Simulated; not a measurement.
**Mo2C: energies, forces and stress near the listed structure**

A set of self-consistent runs on Mo2C under moves of single atoms, random distortions, further strains and shifts, swapped elements, other functionals, to map its energy surface near the listed cell.

Computed with an electronic-structure code (DFT PBE, scalar-relativistic, plane waves, PAW, unless a step's input says otherwise).

## 1. The system as given

The structure is trigonal, space group P-3m1 (No. 164). Conventional cell: a = 3.056 Å, b = 3.056 Å, c = 4.639 Å, α = 90.00°, β = 90.00°, γ = 120.00°. Mo (site symmetry 3m) is surrounded by 3 C at 2.11 Å. C (site symmetry -3m) has 6 Mo at 2.11 Å as nearest neighbours.

Coordinates:

```cif
data_structure
_symmetry_space_group_name_H-M 'P 1'
_symmetry_Int_Tables_number 1
_cell_length_a 3.0560
_cell_length_b 3.0560
_cell_length_c 4.6390
_cell_angle_alpha 90.000
_cell_angle_beta 90.000
_cell_angle_gamma 120.000
_cell_volume 37.52
loop_
_atom_site_label
_atom_site_type_symbol
_atom_site_fract_x
_atom_site_fract_y
_atom_site_fract_z
_atom_site_occupancy
Mo1 Mo 0.33333 0.66667 0.24977 1
Mo2 Mo 0.66667 0.33333 0.75023 1
C1 C 0.00000 0.00000 0.50000 1
```

The structure comes from the Materials Project (structure only).

## 2. A random distortion, cell strained

What differs from the listed cell: strain xx, yy, zz, yz, xz, xy = +3.5, +4.5, +3.9, +0.3, +0.2, +0.3 %; atoms moved by 0.25 Å root mean square, at most 0.31 Å.

File input.yaml:

```yaml
crystal:
  lattice:
    - [3.1637448931, 0.0102988875, 0.0070900353]
    - [-1.5729533483, 2.7595063368, 0.0042889677]
    - [0.0107623799, 0.0137313123, 4.8197369984]
  atoms:
    - { symbol: Mo, position: [0.446520178, 0.7364198767, 0.2666342907] }
    - { symbol: Mo, position: [0.605896031, 0.2907960026, 0.7111387295] }
    - { symbol: C, position: [-0.0524194812, -0.0272158793, 0.5222269798] }
basis:
  ecutwfc: 420
kpoints:
  mp_grid: { grid: [14, 14, 8] }
hamiltonian:
  xc: pbe
scf:
  occupations: { method: gaussian, width: 0.1 }
output:
  forces: true
  stress: true
  eigenvalues: true
```

The program printed (excerpt; [...] marks lines left out):

```text
Warning: RAYON_NUM_THREADS=1 ignored (pool sized by the plan → 1); use --threads N
[...]
Pseudopotentials: kind: paw
Pseudopotential: Mo, paw, valence charge 14, recommended cutoff 420 eV (normal), Mo.paw
Pseudopotential: C, paw, valence charge 4, recommended cutoff 420 eV (normal), C.paw
Functional definition: PBE
[...]
Crystal: 3 atoms, lattice volume = 42.156 Å³
Basis set: ecut = 420 eV, 823 PW (Γ), exchange–correlation on 48×48×72 points (8 copies of the dense FFT grid, shifted against one another)
Bands: 20, of which v1, the nominal top of the filled ones, is band 16 counted from 1 (15 counted from 0)
Symmetry: 1 space group operations
Space group: P1 (ITA 1), of the structure as read, at distance tolerance 3.5e-5 Å
k-points: 788 of 1568 (time reversal used)
[...]
SCF iter   1: F=—  HF=-10161.528252 eV  |F-HF|=—  |Δ(HF+E_count)|=         —  Δρ=9.58e-3  dr2=4.09e-2  ethr=1.77e-3  ⟨swp⟩=5.2  Hψ=70303  notcnv=0
[...]
SCF iter   7: F=-10161.524527 eV  HF=-10161.524527 eV  |F-HF|=1.17e-9  |Δ(HF+E_count)|=   6.12e-8  Δρ=7.52e-6  dr2=1.07e-8  ethr=3.13e-10  ⟨swp⟩=6.4  Hψ=69458  notcnv=0
[...]
SCF converged after 7 iterations
Free energy (F): -10161.524527 eV
[...]
E sigma→0 (E₀):  -10161.518172 eV
Entropy (-TS):   -0.012711 eV (-4.237 meV/atom)
Fermi energy:    17.099168 eV
[...]
--- Forces (eV/Å), atoms counted from 1 ---
  atom   1  Mo    -4.25877315    -2.52251059    -3.35979969
  atom   2  Mo     0.67059918     1.00142467     3.44337352
  atom   3  C      3.58819422     1.52109627    -0.08359951
[...]
--- Stress (GPa, compression-positive) ---
        1.413976       2.276681      17.564984
        2.276681      -5.088810      12.654250
       17.564982      12.654249       7.642319
  P = ⅓ Tr σ = 1.3225 GPa (13.225 kbar)
--- Band table (eV; the first three rows and the last of 788) ---
  k-point 0: bands = ["-44.3205", "-44.1456", "-18.8597", "-18.3556", "-18.2230", "-18.1805", "-17.9919", "-17.8846", "4.6652", "10.3639", "11.5166", "11.7596", "14.0767", "15.1867", "15.7910", "16.5890", "16.7364", "17.1852", "17.5470", "19.7446"]
[...]
```

Run time: 34 s. Hardware: 1 thread of an x86-64 CPU, shared host; peak memory 0.9 GiB.

## 3. One element swapped, cell strained: C → Ge, first probe

The change: Ge takes all sites of C, and lengths are scaled by 1.069 as a first guess of the size; strain xx, yy, zz, yz, xz, xy = -0.1, -0.1, +5.9, +0.0, +0.0, +0.0 %; atoms moved by 0.03 Å root mean square, at most 0.04 Å.

File input.yaml:

```yaml
crystal:
  lattice:
    - [3.2619071195, 0.0, 0.0]
    - [-1.6309535598, 2.8248944303, 0.0]
    - [0.0, 0.0, 5.2489129908]
  atoms:
    - { symbol: Mo, position: [0.33333333, 0.66666667, 0.2418480403] }
    - { symbol: Mo, position: [0.66666667, 0.33333333, 0.7581519597] }
    - { symbol: Ge, position: [0.0, 0.0, 0.5] }
basis:
  ecutwfc: 420
kpoints:
  mp_grid: { grid: [6, 6, 4] }
hamiltonian:
  xc: pbe
scf:
  occupations: { method: gaussian, width: 0.1 }
output:
  forces: true
  stress: true
  eigenvalues: true
```

The program printed (excerpt; [...] marks lines left out):

```text
[...]
SCF converged after 6 iterations
Free energy (F): -14203.812517 eV
[...]
E sigma→0 (E₀):  -14203.809900 eV
Entropy (-TS):   -0.005235 eV (-1.745 meV/atom)
Fermi energy:    17.830573 eV
[...]
--- Forces (eV/Å), atoms counted from 1 ---
  atom   1  Mo     0.00000000    -0.00000000    -4.93586301
  atom   2  Mo     0.00000000     0.00000000     4.93586301
  atom   3  Ge     0.00000000    -0.00000000     0.00000000
[...]
--- Stress (GPa, compression-positive) ---
       29.031985      -0.000000      -0.000000
        0.000000      29.031985       0.000000
        0.000000       0.000000      17.723058
  P = ⅓ Tr σ = 25.2623 GPa (252.623 kbar)
--- Band table (eV; the first three rows and the last of 24) ---
  k-point 0: bands = ["-43.3620", "-43.3139", "-17.7201", "-17.3976", "-17.3976", "-17.3172", "-17.3172", "-17.2977", "-6.7598", "-6.7598", "-6.7040", "-6.7040", "-6.6957", "6.1740", "11.9218", "14.9212", "14.9212", "15.5422", "16.6167", "16.6957", "16.6957", "17.0377", "17.0377", [...]
[...]
```

Run time: 1.1 s. Hardware: 1 thread of an x86-64 CPU, shared host; peak memory 0.38 GiB.

## 4. Substitution of an element, cell strained: C → Ge

Edit input.yaml of step 3 so:

```diff
@@ -12,3 +12,3 @@
 kpoints:
-  mp_grid: { grid: [6, 6, 4] }
+  mp_grid: { grid: [15, 15, 8] }
 hamiltonian:
@@ -21 +21,2 @@
   eigenvalues: true
+  populations: true
```

The program printed (excerpt; [...] marks lines left out):

```text
Warning: RAYON_NUM_THREADS=1 ignored (pool sized by the plan → 1); use --threads N
[...]
[... 2 set-up lines as earlier in the session ...]
Pseudopotential: Ge, paw, valence charge 14, recommended cutoff 420 eV (normal), Ge.paw
[... 1 set-up line as earlier in the session ...]
[...]
Crystal: 3 atoms, lattice volume = 48.366 Å³
Basis set: ecut = 420 eV, 965 PW (Γ), exchange–correlation on 48×48×72 points (8 copies of the dense FFT grid, shifted against one another)
Bands: 26, of which v1, the nominal top of the filled ones, is band 21 counted from 1 (20 counted from 0)
Symmetry: 12 space group operations
Space group: P-3m1 (ITA 164), of the structure as read, at distance tolerance 3.6e-5 Å
k-points: 192 of 1800
[...]
SCF iter   1: F=—  HF=-14203.797936 eV  |F-HF|=—  |Δ(HF+E_count)|=         —  Δρ=3.62e-3  dr2=4.29e-3  ethr=1.77e-3  ⟨swp⟩=5.1  Hψ=20732  notcnv=0
[...]
SCF iter   6: F=-14203.799078 eV  HF=-14203.799078 eV  |F-HF|=5.09e-9  |Δ(HF+E_count)|=   4.11e-8  Δρ=9.07e-6  dr2=3.61e-8  ethr=2.38e-10  ⟨swp⟩=6.2  Hψ=18438  notcnv=0
[...]
SCF converged after 6 iterations
Free energy (F): -14203.799078 eV
[...]
E sigma→0 (E₀):  -14203.793160 eV
Entropy (-TS):   -0.011835 eV (-3.945 meV/atom)
Fermi energy:    17.718791 eV
[...]
--- Forces (eV/Å), atoms counted from 1 ---
  atom   1  Mo    -0.00000000    -0.00000000    -5.03743764
  atom   2  Mo     0.00000000     0.00000000     5.03743764
  atom   3  Ge     0.00000000     0.00000000     0.00000000
[...]
--- Stress (GPa, compression-positive) ---
       29.107580      -0.000000      -0.000000
        0.000000      29.107580       0.000000
        0.000000       0.000000      17.839328
  P = ⅓ Tr σ = 25.3515 GPa (253.515 kbar)
--- Band table (eV; the first three rows and the last of 192) ---
[... band rows left out ...]
[...]
--- Löwdin populations: 3 sites ---
  site symbol       q [e]
     0     Mo     13.9364
     1     Mo     13.9364
     2     Ge     13.9849
  spilling = 0.003389 (of n_electrons = 42.000000)
```

It took 8.7 s on 1 thread of an x86-64 CPU, shared host; peak memory 0.5 GiB.

By site:

```tsv
atom	Löwdin electrons
Mo1	13.94
Mo2	13.94
Ge3	13.98
```

## 5. One atom moved

The change: atom 1 (Mo) moved by 0.04 Å.

File input.yaml:

```yaml
crystal:
  lattice:
    - [3.0560497016, 0.0, 0.0]
    - [-1.5280248508, 2.6466166768, 0.0]
    - [0.0, 0.0, 4.63895685]
  atoms:
    - { symbol: Mo, position: [0.33333333, 0.66666667, 0.2594688867] }
    - { symbol: Mo, position: [0.66666667, 0.33333333, 0.75023157] }
    - { symbol: C, position: [0.0, 0.0, 0.5] }
basis:
  ecutwfc: 420
kpoints:
  mp_grid: { grid: [15, 15, 8] }
hamiltonian:
  xc: pbe
scf:
  occupations: { method: gaussian, width: 0.1 }
output:
  forces: true
  stress: true
  eigenvalues: true
  populations: true
```

The program printed (excerpt; [...] marks lines left out):

```text
Warning: RAYON_NUM_THREADS=1 ignored (pool sized by the plan → 1); use --threads N
[...]
[... 4 set-up lines as earlier in the session ...]
[...]
Crystal: 3 atoms, lattice volume = 37.521 Å³
Basis set: ecut = 420 eV, 735 PW (Γ), exchange–correlation on 48×48×64 points (8 copies of the dense FFT grid, shifted against one another)
Bands: 20, of which v1, the nominal top of the filled ones, is band 16 counted from 1 (15 counted from 0)
Symmetry: 6 space group operations
Space group: P3m1 (ITA 156), of the structure as read, at distance tolerance 3.3e-5 Å
k-points: 192 of 1800 (time reversal used)
[...]
Free energy (F): -10163.187149 eV
[...]
E sigma→0 (E₀):  -10163.183770 eV
Entropy (-TS):   -0.006759 eV (-2.253 meV/atom)
Fermi energy:    19.855662 eV
[...]
--- Forces (eV/Å), atoms counted from 1 ---
  atom   1  Mo     0.00000000     0.00000000    -0.90252768
  atom   2  Mo    -0.00000000     0.00000000     0.54918332
  atom   3  C      0.00000000    -0.00000000     0.35335205
[...]
--- Stress (GPa, compression-positive) ---
        3.982091       0.000000       0.000000
       -0.000000       3.982091      -0.000000
       -0.000000      -0.000000       4.297182
  P = ⅓ Tr σ = 4.0871 GPa (40.871 kbar)
--- Band table (eV; the first three rows and the last of 192) ---
  k-point 0: bands = ["-41.7475", "-41.5795", "-16.3089", "-15.5970", "-15.5970", "-15.4478", "-15.4478", "-15.2849", "6.7623", "12.5363", "14.6294", "14.6294", "17.3417", "18.4971", "18.4971", "18.6112", "18.8423", "18.8423", "20.5115", "20.5115"]
[...]
--- Löwdin populations: 3 sites ---
  site symbol       q [e]
     0     Mo     13.6452
     1     Mo     13.6507
     2      C      4.5585
  spilling = 0.004547 (of n_electrons = 32.000000)
```

Run time: 9.1 s. Hardware: 1 thread of an x86-64 CPU, shared host; peak memory 0.47 GiB.

Per atom:

```tsv
atom	Löwdin electrons
Mo1	13.65
Mo2	13.65
C3	4.56
```

Sizes of the forces (eV/Å): Mo1 0.90, Mo2 0.55, C3 0.35.

## 6. A distortion of lower symmetry

What differs from the listed cell: strain xx, yy, zz, yz, xz, xy = -0.5, +4.1, +3.1, +2.0, -3.5, +4.0 %; atoms moved by 0.10 Å root mean square, at most 0.12 Å.

File input.yaml:

```yaml
crystal:
  lattice:
    - [3.0400054407, 0.1222419881, -0.107053421]
    - [-1.4141380533, 2.6938217033, 0.1070677659]
    - [-0.1625026585, 0.0938460971, 4.7817439418]
  atoms:
    - { symbol: Mo, position: [0.3285298865, 0.6859861435, 0.2288153126] }
    - { symbol: Mo, position: [0.6859861435, 0.3285298865, 0.7711846874] }
    - { symbol: C, position: [-0.01451603, -0.01451603, 0.5] }
basis:
  ecutwfc: 420
kpoints:
  mp_grid: { grid: [14, 14, 8] }
hamiltonian:
  xc: pbe
scf:
  occupations: { method: gaussian, width: 0.1 }
output:
  forces: true
  stress: true
  eigenvalues: true
```

The program printed (excerpt; [...] marks lines left out):

```text
Warning: 1 symmetry operations that the atoms keep within the bar at which the run's group was sought (crystal.symmetry.tolerance 1.0e-5, or twice it) were not taken beside the 1 unitary ones that the detection took (of a slab, those that keep its plane). If the more symmetric cell is [...]
Warning: RAYON_NUM_THREADS=1 ignored (pool sized by the plan → 1); use --threads N
[...]
[... 4 set-up lines as earlier in the session ...]
[...]
Crystal: 3 atoms, lattice volume = 39.920 Å³
Basis set: ecut = 420 eV, 769 PW (Γ), exchange–correlation on 48×48×64 points (8 copies of the dense FFT grid, shifted against one another)
Bands: 20, of which v1, the nominal top of the filled ones, is band 16 counted from 1 (15 counted from 0)
[... 1 set-up line as earlier in the session ...]
Space group: P1 (ITA 1), of the structure as read, at distance tolerance 3.4e-5 Å
k-points: 788 of 1568 (time reversal used)
[...]
SCF iter   1: F=—  HF=-10162.589209 eV  |F-HF|=—  |Δ(HF+E_count)|=         —  Δρ=6.57e-3  dr2=2.19e-2  ethr=1.77e-3  ⟨swp⟩=5.1  Hψ=158466  notcnv=0
[...]
SCF iter   6: F=-10162.586031 eV  HF=-10162.586031 eV  |F-HF|=2.99e-9  |Δ(HF+E_count)|=   5.10e-8  Δρ=5.44e-6  dr2=1.09e-8  ethr=3.13e-10  ⟨swp⟩=7.7  Hψ=71246  notcnv=0
[...]
SCF converged after 6 iterations
Free energy (F): -10162.586031 eV
[...]
E sigma→0 (E₀):  -10162.580527 eV
Entropy (-TS):   -0.011008 eV (-3.669 meV/atom)
Fermi energy:    18.447880 eV
[...]
--- Forces (eV/Å), atoms counted from 1 ---
  atom   1  Mo    -0.13518707    -0.19800781     2.44799476
  atom   2  Mo    -0.10385279    -0.21605557    -2.44796978
  atom   3  C      0.23904566     0.41407338    -0.00002499
[...]
--- Stress (GPa, compression-positive) ---
      -14.193499      -8.207266       4.341708
       -8.207266     -23.667688      -2.508040
        4.341708      -2.508040     -15.410987
  P = ⅓ Tr σ = -17.7574 GPa (-177.574 kbar)
--- Band table (eV; the first three rows and the last of 788) ---
[... band rows left out ...]
[...]
```

Wall time 40 s (1 thread of an x86-64 CPU, shared host); peak memory 1.1 GiB.

## 7. Another functional, on a distorted cell: r2SCAN

What differs from the listed cell: strain xx, yy, zz, yz, xz, xy = -2.2, -2.2, -0.7, +0.0, +0.0, +0.0 %; atoms moved by 0.03 Å root mean square, at most 0.04 Å.

File input.yaml:

```yaml
crystal:
  lattice:
    - [2.9876247488, 0.0, 0.0]
    - [-1.4938123744, 2.5873589294, 0.0]
    - [0.0, 0.0, 4.6046749589]
  atoms:
    - { symbol: Mo, position: [0.33333333, 0.66666667, 0.2418480403] }
    - { symbol: Mo, position: [0.66666667, 0.33333333, 0.7581519597] }
    - { symbol: C, position: [0.0, 0.0, 0.5] }
basis:
  ecutwfc: 500
kpoints:
  mp_grid: { grid: [15, 15, 10] }
hamiltonian:
  xc: r2scan
scf:
  occupations: { method: gaussian, width: 0.1 }
output:
  forces: true
  stress: true
  eigenvalues: true
  populations: true
```

The program printed (excerpt; [...] marks lines left out):

```text
Warning: RAYON_NUM_THREADS=1 ignored (pool sized by the plan → 1); use --threads N
[...]
[... 1 set-up line as earlier in the session ...]
Pseudopotential: Mo, paw, valence charge 14, recommended cutoff 500 eV (meta_gga), Mo.paw
Pseudopotential: C, paw, valence charge 4, recommended cutoff 500 eV (meta_gga), C.paw
Functional definition: r2SCAN
[...]
Crystal: 3 atoms, lattice volume = 35.594 Å³
Basis set: ecut = 500 eV, 905 PW (Γ), exchange–correlation on 96×96×144 points (64 copies of the dense FFT grid, shifted against one another)
Bands: 20, of which v1, the nominal top of the filled ones, is band 16 counted from 1 (15 counted from 0)
[... 1 set-up line as earlier in the session ...]
Space group: P-3m1 (ITA 164), of the structure as read, at distance tolerance 3.3e-5 Å
k-points: 238 of 2250
[...]
Free energy (F): -10186.963206 eV
[...]
E sigma→0 (E₀):  -10186.960142 eV
Entropy (-TS):   -0.006128 eV (-2.043 meV/atom)
Fermi energy:    21.189700 eV
[...]
--- Forces (eV/Å), atoms counted from 1 ---
  atom   1  Mo     0.00000000     0.00000000     0.65808951
  atom   2  Mo    -0.00000000    -0.00000000    -0.65808951
  atom   3  C     -0.00000000     0.00000000     0.00000000
[...]
--- Stress (GPa, compression-positive) ---
       15.081688       0.000000      -0.000000
        0.000000      15.081688       0.000000
       -0.000000       0.000000      13.614268
  P = ⅓ Tr σ = 14.5925 GPa (145.925 kbar)
--- Band table (eV; the first three rows and the last of 238) ---
  k-point 0: bands = ["-42.4519", "-42.2343", "-16.4083", "-15.4749", "-15.4749", "-15.3005", "-15.3005", "-15.1522", "6.9862", "13.3135", "15.9257", "15.9257", "18.2994", "19.6315", "19.6888", "19.6888", "20.2074", "20.2074", "21.5562", "21.5562"]
[...]
--- Löwdin populations: 3 sites ---
  site symbol       q [e]
     0     Mo     13.6418
     1     Mo     13.6418
     2      C      4.5712
  spilling = 0.004535 (of n_electrons = 32.000000)
```

Wall time 14 s (1 thread of an x86-64 CPU, shared host); peak memory 0.58 GiB.

Per atom:

```tsv
atom	Löwdin electrons
Mo1	13.64
Mo2	13.64
C3	4.57
```

## 8. A change within a subgroup

Against the listed cell: strain xx, yy, zz, yz, xz, xy = +0.4, +2.3, +0.6, -1.2, +2.0, +1.7 %; atoms moved by 0.15 Å root mean square, at most 0.18 Å.

File input.yaml:

```yaml
crystal:
  lattice:
    - [3.0668681175, 0.0519528449, 0.061120994]
    - [-1.4884415753, 2.6819623627, -0.0611289196]
    - [0.092779137, -0.0535799516, 4.6683678364]
  atoms:
    - { symbol: Mo, position: [0.3065511255, 0.6934488745, 0.2749562825] }
    - { symbol: Mo, position: [0.6934488745, 0.3065511255, 0.7250437175] }
    - { symbol: C, position: [0.0, 0.0, 0.5] }
basis:
  ecutwfc: 420
kpoints:
  mp_grid: { grid: [15, 15, 10] }
hamiltonian:
  xc: pbe
scf:
  occupations: { method: gaussian, width: 0.1 }
output:
  forces: true
  stress: true
  eigenvalues: true
```

The program printed (excerpt; [...] marks lines left out):

```text
Warning: 2 symmetry operations that the atoms keep within the bar at which the run's group was sought (crystal.symmetry.tolerance 1.0e-5, or twice it) were not taken beside the 2 unitary ones that the detection took (of a slab, those that keep its plane). If the more symmetric cell is [...]
Warning: RAYON_NUM_THREADS=1 ignored (pool sized by the plan → 1); use --threads N
[...]
[... 4 set-up lines as earlier in the session ...]
[...]
Crystal: 3 atoms, lattice volume = 38.739 Å³
Basis set: ecut = 420 eV, 751 PW (Γ), exchange–correlation on 48×48×64 points (8 copies of the dense FFT grid, shifted against one another)
Bands: 20, of which v1, the nominal top of the filled ones, is band 16 counted from 1 (15 counted from 0)
Symmetry: 2 space group operations
k-points: 1126 of 2250
[...]
SCF iter   1: F=—  HF=-10162.127399 eV  |F-HF|=—  |Δ(HF+E_count)|=         —  Δρ=8.48e-3  dr2=1.64e-2  ethr=1.77e-3  ⟨swp⟩=5.2  Hψ=103643  notcnv=0
[...]
SCF iter   6: F=-10162.123469 eV  HF=-10162.123469 eV  |F-HF|=9.04e-10  |Δ(HF+E_count)|=   9.55e-8  Δρ=1.12e-5  dr2=2.25e-8  ethr=3.13e-10  ⟨swp⟩=6.4  Hψ=100231  notcnv=0
[...]
SCF converged after 6 iterations
Free energy (F): -10162.123469 eV
[...]
E sigma→0 (E₀):  -10162.118861 eV
Entropy (-TS):   -0.009216 eV (-3.072 meV/atom)
Fermi energy:    18.958948 eV
[...]
--- Forces (eV/Å), atoms counted from 1 ---
  atom   1  Mo     3.37536655    -1.94884339    -4.14677169
  atom   2  Mo    -3.37536655     1.94884339     4.14677169
  atom   3  C      0.00000000     0.00000000     0.00000000
[...]
--- Stress (GPa, compression-positive) ---
       23.405449     -13.911860     -27.016412
      -13.911860       7.341321      15.598903
      -27.016416      15.598905      19.226293
  P = ⅓ Tr σ = 16.6577 GPa (166.577 kbar)
--- Band table (eV; the first three rows and the last of 1126) ---
  k-point 0: bands = ["-42.5160", "-42.3043", "-17.1387", "-16.5020", "-16.3472", "-16.3179", "-16.1515", "-16.0239", "6.1738", "11.6164", "13.1390", "13.2310", "16.0514", "16.9174", "17.4348", "18.0293", "18.8198", "19.0151", "19.1943", "21.2779"]
[...]
```

Run time: 26 s. Hardware: 1 thread of an x86-64 CPU, shared host; peak memory 0.95 GiB.

Sizes of the forces (eV/Å): Mo1 5.69, Mo2 5.69, C3 0.00.

## 9. Summary of results

| step | case | energy (meV/atom) | pressure (GPa) | largest force (eV/Å) | gap on the mesh (eV) |
| --- | --- | --- | --- | --- | --- |
| 2 | a random distortion, cell strained | +0.0 | 1.3 | 5.98 | 0.00 |
| 4 | substitution of an element, cell strained: C → Ge | n/a | 25.4 | 5.04 | 0.00 |
| 5 | one atom moved | -555.2* | 4.1 | 0.90 | 0.00 |
| 6 | a distortion of lower symmetry | -354.1 | -17.8 | 2.46 | 0.00 |
| 7 | another functional, on a distorted cell: r2SCAN | n/a | 14.6 | 0.66 | 0.00 |
| 8 | a change within a subgroup | -200.2* | 16.7 | 5.69 | 0.00 |

Energies are counted from step 2, with the smearing taken to zero; a star marks another k mesh, which can shift energies by itself, so starred rows don't rank against the others. Other atoms or functionals have another zero of energy (n/a). A gap of 0.00 means none on the mesh at this level.

In words: Among the distorted cells of the listed formula and level the largest force, 5.98 eV/Å, acts on Mo1 in step 2. The distorted cells of the listed formula and level show no gap on the mesh.
